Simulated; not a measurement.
# SiO2: response to strain

Aim: deform SiO2 (equal xx and yy strain of -1 %) and compute stress, forces and field gradients with LAPW, PAW and all-electron datasets made for the crystal.

Program: an electronic-structure code. Level of theory: DFT PBEsol, scalar-relativistic. These are calculated values, not measurements.

## 1. Starting point

The structure is tetragonal, space group P4_2/mnm (No. 136). The conventional cell has a = 4.180 Å, b = 4.180 Å, c = 2.668 Å, α = 90.00°, β = 90.00°, γ = 90.00°. Si (site symmetry mmm) is surrounded by 6 O at 1.76 to 1.81 Å. O (site symmetry m2m) has 3 Si at 1.76 to 1.81 Å as nearest neighbours.

Structure file:

```
CELL_PARAMETERS angstrom
4.18010 0.00000 0.00000
0.00000 4.18010 0.00000
0.00000 0.00000 2.66780
ATOMIC_POSITIONS crystal
Si 0.00000 0.00000 0.00000
Si 0.50000 0.50000 0.50000
O 0.30670 0.30670 0.00000
O 0.19330 0.80670 0.50000
O 0.69330 0.69330 0.00000
O 0.80670 0.19330 0.50000
```

Atoms are numbered in the order of the input: Si1, Si2, O3, O4, O5, O6.

## 2. The deformed structure

Space group P4_2/mnm before, P4_2/mnm after.

## 3. All-electron LAPW

The input, input.yaml:

```yaml
crystal:
  lattice:
    - [4.138299, 0.0, 0.0]
    - [0.0, 4.138299, 0.0]
    - [0.0, 0.0, 2.6678]
  atoms:
    - { symbol: Si, position: [0.0, 0.0, 0.0] }
    - { symbol: Si, position: [0.5, 0.5, 0.5] }
    - { symbol: O, position: [0.3067, 0.3067, 0.0] }
    - { symbol: O, position: [0.1933, 0.8067, 0.5] }
    - { symbol: O, position: [0.6933, 0.6933, 0.0] }
    - { symbol: O, position: [0.8067, 0.1933, 0.5] }
kpoints:
  mp_grid: { grid: [6, 6, 9] }
  band_path:
    path:
      - [0.0, 0.0, 0.0]
      - [0.0, 0.5, 0.0]
      - [0.5, 0.5, 0.0]
      - [0.0, 0.0, 0.0]
      - [0.0, 0.0, 0.5]
      - [0.0, 0.5, 0.5]
      - [0.5, 0.5, 0.5]
      - [0.0, 0.0, 0.5]
      - [0.0, 0.5, 0.0]
    npoints: 5
scf:
  occupations: { method: fermi_dirac, width: 0.03 }
hamiltonian:
  xc: pbesol
  pseudopotentials: { kind: all_electron, lapw: { basis_error: 0.001 } }
output:
  forces: true
  stress: true
  eigenvalues: true
```

Command:

```bash
$ dft run input.yaml --threads 2 --pin off --max-ram 8192MiB --backend cpu --events-out ev --progress --plain --runs-dir out
```

Log, shortened:

```text
LAPW: plane waves up to 11.035 Å⁻¹, error target 1.0e-3 eV per atom; small_component_spin mean_spin; O in spheres of 0.851 Å, 8 of its electrons in bands, Dirac shells []; Si in spheres of 0.898 Å, 12 of its electrons in bands, Dirac shells []
[...]
Pseudopotentials: kind: all_electron
Pseudopotential: Si, LAPW, valence charge 12, Koelling and Harmon's equation, gaussian nucleus
Pseudopotential: O, LAPW, valence charge 8, Koelling and Harmon's equation, gaussian nucleus
Functional definition: PBEsol
[...]
Crystal: 6 atoms, lattice volume = 45.687 Å³
Basis set: ecut = 463.95937982265843 eV, 1049 PW (Γ), exchange–correlation at level 2
Bands: 34, of which v1, the nominal top of the filled ones, is band 28 counted from 1 (27 counted from 0)
Symmetry: 16 space group operations
Space group: P42/mnm (ITA 136), of the structure as read, at distance tolerance 3.6e-5 Å
k-points: 50 of 324
[...]
SCF iter   1: F=—  HF=-23933.981040 eV  |F-HF|=—  |Δ(HF+E_count)|=         —  Δρ=1.48e-1  dr2=7.86e0  ethr=1.40e-2  ⟨swp⟩=2.0  Hψ=11730  notcnv=0
[...]
the basis was enlarged: its passes take 273.2 KiB over the memory plan, 2 of 2 planned eigensolver slots
[...]
SCF iter   8: F=-23929.517782 eV  HF=-23929.517782 eV  |F-HF|=4.05e-9  |Δ(HF+E_count)|=   1.20e-8  Δρ=5.48e-6  dr2=1.19e-8  ethr=2.24e-10  ⟨swp⟩=3.0  Hψ=5081  notcnv=0
[...]
NSCF: frozen V_eff on 41 k-points
SCF converged after 8 iterations
Free energy (F): -23929.517782 eV
[...]
E sigma→0 (E₀):  -23929.517782 eV
Fermi energy:    14.918476 eV
[...]
--- Forces (eV/Å), atoms counted from 1 ---
  atom   1  Si    -0.00000000    -0.00000000    -0.00000000
  atom   2  Si     0.00000000    -0.00000000    -0.00000000
  atom   3  O     -0.27273497    -0.27273497    -0.00000000
  atom   4  O      0.27273497    -0.27273497     0.00000000
  atom   5  O      0.27273497     0.27273497     0.00000000
  atom   6  O     -0.27273497     0.27273497    -0.00000000
[...]
--- Stress (GPa, compression-positive) ---
       11.255241       0.000000       0.000000
        0.000000      11.255241       0.000000
        0.000000       0.000000       8.536678
  P = ⅓ Tr σ = 10.3491 GPa (103.491 kbar)
--- Band table (eV; the first three rows and the last of 50) ---
[...]
```

Wall time 17 s (2 threads of Intel Xeon 6975P-C (Granite Rapids), shared host); peak memory 0.58 GiB.

This run gives: pressure 10.35 GPa; gap 5.91 eV, direct at Γ; largest force 0.386 eV/Å.

## 4. PAW on the default files

The input, input.yaml:

```yaml
crystal:
  lattice:
    - [4.138299, 0.0, 0.0]
    - [0.0, 4.138299, 0.0]
    - [0.0, 0.0, 2.6678]
  atoms:
    - { symbol: Si, position: [0.0, 0.0, 0.0] }
    - { symbol: Si, position: [0.5, 0.5, 0.5] }
    - { symbol: O, position: [0.3067, 0.3067, 0.0] }
    - { symbol: O, position: [0.1933, 0.8067, 0.5] }
    - { symbol: O, position: [0.6933, 0.6933, 0.0] }
    - { symbol: O, position: [0.8067, 0.1933, 0.5] }
kpoints:
  mp_grid: { grid: [6, 6, 9] }
scf:
  occupations: { method: fermi_dirac, width: 0.03 }
hamiltonian:
  xc: pbesol
  pseudopotentials: { kind: paw }
output:
  forces: true
  stress: true
  eigenvalues: true
  efg: { contact_densities: true }
```

Command:

```bash
$ dft run input.yaml --threads 2 --pin off --max-ram 8192MiB --backend cpu --events-out ev --progress --plain --runs-dir out
```

Log:

```text
Engine: dft
Pseudopotentials: kind: paw
Pseudopotential: Si, paw, valence charge 4, recommended cutoff 420 eV (normal)
Pseudopotential: O, paw, valence charge 6, recommended cutoff 420 eV (normal)
[... 1 set-up line as earlier in the session ...]
  exchange = pbesol_x
  correlation = pbesol_c
Crystal: 6 atoms, lattice volume = 45.687 Å³
Basis set: ecut = 420 eV, 913 PW (Γ), exchange–correlation on 60×60×36 points (8 copies of the dense FFT grid, shifted against one another)
Bands: 22, of which v1, the nominal top of the filled ones, is band 16 counted from 1 (15 counted from 0)
[... 2 set-up lines as earlier in the session ...]
k-points: 50 of 324
Non-local potential: Si, projectors of the file, l = 0: 2, l = 1: 2, l = 2: 2
Non-local potential: O, projectors of the file, l = 0: 2, l = 1: 2, l = 2: 1
PAW form: soft (Blöchl's): semilocal exchange-correlation on the pseudo side does not see the compensation charge
PAW frozen core: Si, regenerated for the run's functional, and the local potential with it (the file was generated under x = pbe(κ = 0.804, μ = 0.2195149727645171), c = pbe(β = 0.06672455060314922))
PAW frozen core: O, regenerated for the run's functional, and the local potential with it (the file was generated under x = pbe(κ = 0.804, μ = 0.2195149727645171), c = pbe(β = 0.06672455060314922))
PAW one-centre angular grid: Si, 110 points (default); XC on 64 Gauss nodes
PAW one-centre angular grid: O, 110 points (default); XC on 64 Gauss nodes
Initial density: superposition of atomic densities (neutral atoms: chi_scale 0, normalization atom), corrected by the library's trained network
Initial wavefunctions: pseudopotential atomic-orbital guess
Functional: x = pbesol(κ = 0.804, μ = 0.12345679012345678), c = pbesol(β = 0.046)
SCF iter   1: F=—  HF=-3492.788677 eV  |F-HF|=—  |Δ(HF+E_count)|=         —  Δρ=1.39e-2  dr2=5.96e-2  ethr=1.77e-3  ⟨swp⟩=6.2  Hψ=6088  notcnv=0
preconditioner: auto → none  [insulator: Δε(μ)=5.792 eV  Ē_g=18.883 eV  σ=0.030 eV  W_gap=1.00  n_scr=10 (ndim 8)  ℏωp=31.1 eV  f_vac=0.000  D(μ)=0.00/eV (n_scr^D=0)  ε∞_Penn≈3.7]
SCF iter   2: F=—  HF=-3492.770418 eV  |F-HF|=—  |Δ(HF+E_count)|=   1.83e-2  Δρ=3.96e-3  dr2=3.50e-3  ethr=1.86e-4  ⟨swp⟩=2.3  Hψ=2351  notcnv=0  defer=85
SCF iter   3: F=—  HF=-3492.769283 eV  |F-HF|=—  |Δ(HF+E_count)|=   1.14e-3  Δρ=1.18e-3  dr2=1.90e-4  ethr=1.09e-5  ⟨swp⟩=2.0  Hψ=1801  notcnv=0  defer=35
automatic band count: iteration 3 solves 21 bands in place of 22: the levels show a gap, and the empty bands left out lie too high to hold charge; the band table lists the bands solved (type scf.n_extra_bands for more)
SCF iter   4: F=—  HF=-3492.769281 eV  |F-HF|=—  |Δ(HF+E_count)|=   1.16e-6  Δρ=9.07e-5  dr2=1.13e-6  ethr=5.94e-7  ⟨swp⟩=2.0  Hψ=1815  notcnv=0  defer=35
SCF iter   5: F=—  HF=-3492.769224 eV  |F-HF|=—  |Δ(HF+E_count)|=   5.72e-5  Δρ=1.62e-5  dr2=8.63e-8  ethr=3.52e-9  ⟨swp⟩=2.0  Hψ=1631  notcnv=0  defer=35
SCF iter   6: F=-3492.769224 eV  HF=-3492.769224 eV  |F-HF|=2.55e-11  |Δ(HF+E_count)|=   2.44e-8  Δρ=2.19e-6  dr2=9.90e-10  ethr=2.70e-10  ⟨swp⟩=5.8  Hψ=4412  notcnv=0
SCF 1 converged in 6 iterations: F = -3492.769224 eV  dr2 = 9.90e-10
SCF converged after 6 iterations
Free energy (F): -3492.769224 eV
Harris-Foulkes:  -3492.769224 eV  (|F-HF|=2.55e-11)
Internal energy: -3492.769224 eV  (E = F + TS)
E sigma→0 (E₀):  -3492.769224 eV
Fermi energy:    13.770674 eV
--- Per-component energies (eV) ---
  E_band       = 70.849546
  E_kinetic    = 815.982087
  E_local      = -1201.210472  (includes V_loc(G=0)·N_el)
  E_nonlocal   = 238.867462
  E_hartree    = 424.488561
  E_xc         = -408.612086
  E_vxc        = -478.623217  (∫ρ·V_xc dr)
  E_paw        = -1611.732697  (= ΣΔE_a)
  E_vpaw       = -153.154475  (= ΣTr[D̂ρ^β])
  E_aug_tail   = 0.010005  (compensation charges beyond the density's cutoff)
  E_ewald      = -1750.766356
  E_core_change = 0.204273  (= ΣΔE_core)
  E_smearing   = -0.000000  (= −TS)
  E_closure    = -0.000000  (closes the sum)
  Σ components = -3492.769224   (vs F -3492.769224, Δ=0.00e0)
--- Forces (eV/Å), atoms counted from 1 ---
  atom   1  Si    -0.00000000    -0.00000000    -0.00000000
  atom   2  Si    -0.00000000    -0.00000000    -0.00000000
  atom   3  O     -0.27745110    -0.27745110     0.00000000
  atom   4  O      0.27745110    -0.27745110    -0.00000000
  atom   5  O      0.27745110     0.27745110    -0.00000000
  atom   6  O     -0.27745110     0.27745110     0.00000000
  max |Σ_I F_I| component: 1.11e-16 eV/Å
--- Stress (GPa, compression-positive) ---
       11.295762       0.000000       0.000000
        0.000000      11.295762       0.000000
        0.000000       0.000000       8.578675
  P = ⅓ Tr σ = 10.3901 GPa (103.901 kbar)
--- PAW observables at the nuclei: V_zz in 10²¹ V/m², potentials from the cell's mean, atoms counted from 1 ---
  atom   1  Si V_zz =    +1.618270   η = 0.7638   by run symmetry: allowed
            electrostatic potential = -1361.491561 V   contact ρ = 12750.294223 e/Å³
  atom   2  Si V_zz =    +1.618270   η = 0.7638   by run symmetry: allowed
            electrostatic potential = -1361.491561 V   contact ρ = 12750.294223 e/Å³
  atom   3  O  V_zz =   -10.630853   η = 0.1107   by run symmetry: allowed
            electrostatic potential = -626.205237 V   contact ρ = 2140.273327 e/Å³
  atom   4  O  V_zz =   -10.630853   η = 0.1107   by run symmetry: allowed
            electrostatic potential = -626.205237 V   contact ρ = 2140.273327 e/Å³
  atom   5  O  V_zz =   -10.630853   η = 0.1107   by run symmetry: allowed
            electrostatic potential = -626.205237 V   contact ρ = 2140.273327 e/Å³
  atom   6  O  V_zz =   -10.630853   η = 0.1107   by run symmetry: allowed
            electrostatic potential = -626.205237 V   contact ρ = 2140.273327 e/Å³
--- Band table (eV; the first three rows and the last of 50) ---
  k-point 0: bands = ["-11.9313", "-8.1087", "-8.1087", "-7.8921", "-0.1735", "4.3034", "4.3034", "4.3246", "5.1849", "5.5808", "7.5614", "7.5614", "8.2077", "9.9469", "9.9469", "10.8236", "16.7174", "17.2670", "19.2320", "19.2320", "21.8560"]
  k-point 1: bands = ["-11.7640", "-8.0236", "-8.0236", "-7.8760", "-0.1182", "4.4425", "4.4425", "4.5080", "4.7346", "5.3362", "7.0015", "7.0015", "7.6463", "9.8194", "9.8194", "10.6633", "17.3238", "18.1747", "19.9627", "19.9627", "21.1594"]
  k-point 2: bands = ["-11.2784", "-7.8994", "-7.7963", "-7.7963", "0.0035", "3.9635", "4.4663", "4.8362", "4.8362", "5.0454", "5.7835", "5.7835", "6.6109", "9.4163", "9.4163", "10.1574", "18.4237", "20.1601", "20.7985", "21.6278", "21.6278"]
  k-point 49: bands = ["-8.8381", "-8.8381", "-7.5764", "-7.5764", "-0.0723", "-0.0723", "2.4909", "2.4909", "6.2092", "6.2092", "6.2742", "6.2742", "9.0324", "9.0324", "9.2025", "9.2025", "18.3380", "18.3380", "21.8324", "21.8324", "22.6075"]
```

Wall time 1.7 s (2 threads of Intel Xeon 6975P-C (Granite Rapids), shared host); peak memory 0.4 GiB.

Result: pressure 10.39 GPa; gap on the k mesh 5.89 eV; largest force 0.392 eV/Å; Vzz Si1 1.62 (η = 0.76), O3 -10.63 (η = 0.11) (10²¹ V/m²).

## 5. All-electron PAW on datasets made for the crystal

Edit input.yaml of step 4 so:

```diff
@@ -18,3 +18,3 @@
   xc: pbesol
-  pseudopotentials: { kind: paw }
+  pseudopotentials: { kind: all_electron, datasets: crystal }
 output:
```

Command:

```bash
$ dft run input.yaml --threads 2 --pin off --max-ram 8192MiB --backend cpu --events-out ev --progress --plain --runs-dir out
```

Log:

```text
hamiltonian.pseudopotentials.datasets: crystal makes datasets for this crystal and solves the spheres of its atoms anew in each pass: cutoff 560.0 eV, the density's 2800.0 eV; for an error of 0.50 meV an atom under PBE, 3.0 meV for the cell; an energy difference from a run of another recipe may be off by several times the error for the cell, under r2SCAN by more, where some 0.1 meV an atom stays at smaller errors; O in spheres of 0.921 Å, 6 of its electrons in bands; Si in spheres of 0.820 Å, 4 of its electrons in bands, 8 on its site; only band paths and densities of states list, in semicore columns, the levels of the semicore shells that are solved separately: 2s of Si, 2p of Si
[... 2 set-up lines as earlier in the session ...]
Pseudopotential: Si, paw, valence charge 12, recommended cutoff 560 eV (normal), Koelling and Harmon's equation, gaussian nucleus
Pseudopotential: O, paw, valence charge 6, recommended cutoff 560 eV (normal), Koelling and Harmon's equation, gaussian nucleus
[... 3 set-up lines as earlier in the session ...]
Crystal: 6 atoms, lattice volume = 45.687 Å³
Basis set: ecut = 560 eV, 1387 PW (Γ), exchange–correlation on 72×72×48 points (8 copies of the dense FFT grid, shifted against one another)
Bands: 22, of which v1, the nominal top of the filled ones, is band 16 counted from 1 (15 counted from 0)
[... 2 set-up lines as earlier in the session ...]
k-points: 50 of 324
Non-local potential: Si, projectors of the file, l = 0: 1, l = 1: 1
Non-local potential: O, projectors of the file, l = 0: 1, l = 1: 2
[... 1 set-up line as earlier in the session ...]
PAW one-centre angular grid: Si, 110 points (default); XC on its mesh's 1829 points in the sphere
PAW one-centre angular grid: O, 110 points (default); XC on its mesh's 1917 points in the sphere
Initial density: superposition of atomic densities (neutral atoms: chi_scale 0, normalization atom)
[... 2 set-up lines as earlier in the session ...]
iter 1 solved again at ethr=4.37e-2 eV; its pass at ethr=1.00e-1 eV (dr2=1.40e1 eV) is discarded
SCF iter   1: F=—  HF=-23933.401694 eV  |F-HF|=—  |Δ(HF+E_count)|=         —  Δρ=1.91e-1  dr2=1.32e1  ethr=4.37e-2  ⟨swp⟩=2.4  Hψ=6336  notcnv=0
preconditioner: auto → none  [insulator: Δε(μ)=7.383 eV  Ē_g=20.138 eV  σ=0.030 eV  W_gap=1.00  n_scr=10 (ndim 8)  ℏωp=31.1 eV  f_vac=0.000  D(μ)=0.00/eV (n_scr^D=0)  ε∞_Penn≈3.4]
iter 2 solved again at ethr=2.79e-3 eV; its pass at ethr=4.12e-2 eV (dr2=8.92e-1 eV) is discarded
SCF iter   2: F=—  HF=-23929.734090 eV  |F-HF|=—  |Δ(HF+E_count)|=    3.67e0  Δρ=7.34e-2  dr2=9.40e-1  ethr=2.79e-3  ⟨swp⟩=3.5  Hψ=5549  notcnv=0  defer=25
SCF iter   3: F=—  HF=-23929.495275 eV  |F-HF|=—  |Δ(HF+E_count)|=   2.39e-1  Δρ=2.19e-2  dr2=9.15e-2  ethr=2.79e-3  ⟨swp⟩=3.2  Hψ=2962  notcnv=0  defer=3
SCF iter   4: F=—  HF=-23929.517732 eV  |F-HF|=—  |Δ(HF+E_count)|=   2.25e-2  Δρ=4.59e-3  dr2=5.67e-3  ethr=2.86e-4  ⟨swp⟩=2.5  Hψ=2235  notcnv=0  defer=11
SCF iter   5: F=—  HF=-23929.518578 eV  |F-HF|=—  |Δ(HF+E_count)|=   8.46e-4  Δρ=5.61e-4  dr2=1.01e-4  ethr=1.77e-5  ⟨swp⟩=2.9  Hψ=2600  notcnv=0  defer=27
SCF iter   6: F=—  HF=-23929.519566 eV  |F-HF|=—  |Δ(HF+E_count)|=   9.88e-4  Δρ=1.85e-4  dr2=2.34e-6  ethr=3.16e-7  ⟨swp⟩=3.2  Hψ=3105  notcnv=0  defer=11
SCF iter   7: F=-23929.519563 eV  HF=-23929.519563 eV  |F-HF|=2.43e-7  |Δ(HF+E_count)|=   2.63e-6  Δρ=3.86e-5  dr2=4.29e-8  ethr=7.31e-9  ⟨swp⟩=3.1  Hψ=2287  notcnv=0  defer=2
SCF 1 converged in 7 iterations: F = -23929.519562 eV  dr2 = 4.29e-8
  Residual-converged pass: ⟨swp⟩=4.0  Hψ=2959  notcnv=0  max |occ|·‖R‖ = 6.4e-6 eV (tolerance 6.7e-6 eV)  dr2=3.99e-8  dr2_onsite=3.45e-8  max |Δocc| = 0.0e0
SCF converged after 7 iterations
Free energy (F): -23929.519562 eV
Harris-Foulkes:  -23929.519561 eV  (|F-HF|=2.43e-7)
Internal energy: -23929.519562 eV  (E = F + TS)
E sigma→0 (E₀):  -23929.519562 eV
Past the cutoff: the bands carry plane waves up to 1.75 times it, of which those up to 1.5 times it add -0.000078 eV an atom, each by itself; the spheres take 0.000067 eV an atom off the energy for waves past 1.75 times it
By the cutoff:   a pressure is off by up to 0.006 GPa (1.2 times the spheres' own share and the shells' term, over an atom's volume, and 0.004 GPa: a bound that held against runs at twice the plane waves)
Past the cutoffs: a stress includes 0.0026 GPa for waves and charges beyond them, in addition to the slope of what the spheres take
In the spheres:  the bands' charges fall short by 1.1e-7 e at most (sound up to 1e-3), those of shells solved beside the bands by 1.7e-7 e (sound up to 5e-4)
Fermi energy:    14.918411 eV
--- Per-component energies (eV) ---
  The terms above E_closure are by the made datasets' own strengths, without shells solved beside the bands.
--- Forces (eV/Å), atoms counted from 1 ---
  atom   1  Si     0.00000000    -0.00000000     0.00000000
  atom   2  Si    -0.00000000    -0.00000000    -0.00000000
  atom   3  O     -0.27286926    -0.27286926     0.00000000
  atom   4  O      0.27286926    -0.27286926     0.00000000
  atom   5  O      0.27286926     0.27286926    -0.00000000
  atom   6  O     -0.27286926     0.27286926    -0.00000000
  max |Σ_I F_I| component: 5.55e-17 eV/Å
--- Stress (GPa, compression-positive) ---
       11.258087       0.000000       0.000000
        0.000000      11.258087       0.000000
        0.000000       0.000000       8.539909
  P = ⅓ Tr σ = 10.3520 GPa (103.520 kbar)
  It holds what live shells' own plane waves past their cutoff add
--- PAW observables at the nuclei: V_zz in 10²¹ V/m², potentials from the cell's mean, atoms counted from 1 ---
  atom   1  Si V_zz =    +1.593885   η = 0.6594   by run symmetry: allowed
            electrostatic potential = -1360.417660 V   contact ρ = 12759.121041 e/Å³
  atom   2  Si V_zz =    +1.593885   η = 0.6594   by run symmetry: allowed
            electrostatic potential = -1360.417660 V   contact ρ = 12759.121041 e/Å³
  atom   3  O  V_zz =   -10.377354   η = 0.1058   by run symmetry: allowed
            electrostatic potential = -625.397416 V   contact ρ = 2140.776338 e/Å³
  atom   4  O  V_zz =   -10.377354   η = 0.1058   by run symmetry: allowed
            electrostatic potential = -625.397416 V   contact ρ = 2140.776338 e/Å³
  atom   5  O  V_zz =   -10.377354   η = 0.1058   by run symmetry: allowed
            electrostatic potential = -625.397416 V   contact ρ = 2140.776338 e/Å³
  atom   6  O  V_zz =   -10.377354   η = 0.1058   by run symmetry: allowed
            electrostatic potential = -625.397416 V   contact ρ = 2140.776338 e/Å³
--- Band table (eV; the first three rows and the last of 50) ---
  k-point 0: bands = ["-10.7879", "-6.9648", "-6.9648", "-6.7478", "0.9706", "5.4464", "5.4464", "5.4657", "6.3297", "6.7221", "8.7016", "8.7016", "9.3521", "11.0915", "11.0915", "11.9651", "17.8714", "18.4052", "20.3735", "20.3735"]
  k-point 1: bands = ["-10.6206", "-6.8796", "-6.8796", "-6.7318", "1.0258", "5.5852", "5.5852", "5.6489", "5.8781", "6.4774", "8.1418", "8.1418", "8.7895", "10.9629", "10.9629", "11.8039", "18.4772", "19.3154", "21.1043", "21.1043"]
  k-point 2: bands = ["-10.1350", "-6.7554", "-6.6522", "-6.6522", "1.1473", "5.1060", "5.6086", "5.9783", "5.9783", "6.1865", "6.9246", "6.9246", "7.7529", "10.5587", "10.5587", "11.2985", "19.5738", "21.3063", "21.9336", "22.7700"]
  k-point 49: bands = ["-7.6950", "-7.6950", "-6.4325", "-6.4325", "1.0710", "1.0710", "3.6329", "3.6329", "7.3509", "7.3509", "7.4156", "7.4156", "10.1745", "10.1745", "10.3445", "10.3445", "19.4808", "19.4808", "22.9720", "22.9720"]
```

Wall time 7.4 s (2 threads of Intel Xeon 6975P-C (Granite Rapids), shared host); peak memory 0.79 GiB.

Result: pressure 10.35 GPa; gap on the k mesh 5.91 eV; largest force 0.386 eV/Å; Vzz Si1 1.59 (η = 0.66), O3 -10.38 (η = 0.11) (10²¹ V/m²).

## 6. Stress and forces compared

Stress (GPa, compression positive):

```tsv
method	xx	yy	zz	yz	xz	xy
LAPW	11.26	11.26	8.54	0.00	0.00	0.00
PAW	11.30	11.30	8.58	0.00	0.00	0.00
crystal datasets	11.26	11.26	8.54	0.00	0.00	0.00
```

Forces (eV/Å):

```tsv
atom	LAPW x	LAPW y	LAPW z	PAW x	PAW y	PAW z	crystal datasets x	crystal datasets y	crystal datasets z
Si1	0.000	0.000	0.000	0.000	0.000	0.000	0.000	0.000	0.000
Si2	0.000	0.000	0.000	0.000	0.000	0.000	0.000	0.000	0.000
O3	-0.273	-0.273	0.000	-0.277	-0.277	0.000	-0.273	-0.273	0.000
O4	0.273	-0.273	0.000	0.277	-0.277	0.000	0.273	-0.273	0.000
O5	0.273	0.273	0.000	0.277	0.277	0.000	0.273	0.273	0.000
O6	-0.273	0.273	0.000	-0.277	0.277	0.000	-0.273	0.273	0.000
```

```
          method  pressure (GPa)  gap on the k mesh (eV)  largest force (eV/Å)  Vzz Si1 (10²¹ V/m²)  Vzz O3 (10²¹ V/m²)  SCF cycles, all passes
            LAPW           10.35                    5.91                 0.386                    –                   –                       8
             PAW           10.39                    5.89                 0.392                 1.62              -10.63                       6
crystal datasets           10.35                    5.91                 0.386                 1.59              -10.38                       7
```

## 7. What came out

| quantity | value |
| --- | --- |
| pressure | LAPW 10.35, PAW 10.39, crystal datasets 10.35 GPa |
| largest shear or deviatoric stress (LAPW) | 1.81 GPa |

The largest part of the stress beyond the pressure is 1.81 GPa in size, in the zz component; the atoms are carried along and not relaxed. No run of the undeformed cell stands beside it, so the pressure holds what the given cell had before the change. PAW: stress within 0.04 GPa of LAPW, forces within 5 meV/Å. Crystal datasets: stress within 0.01 GPa of LAPW, forces within 1 meV/Å.
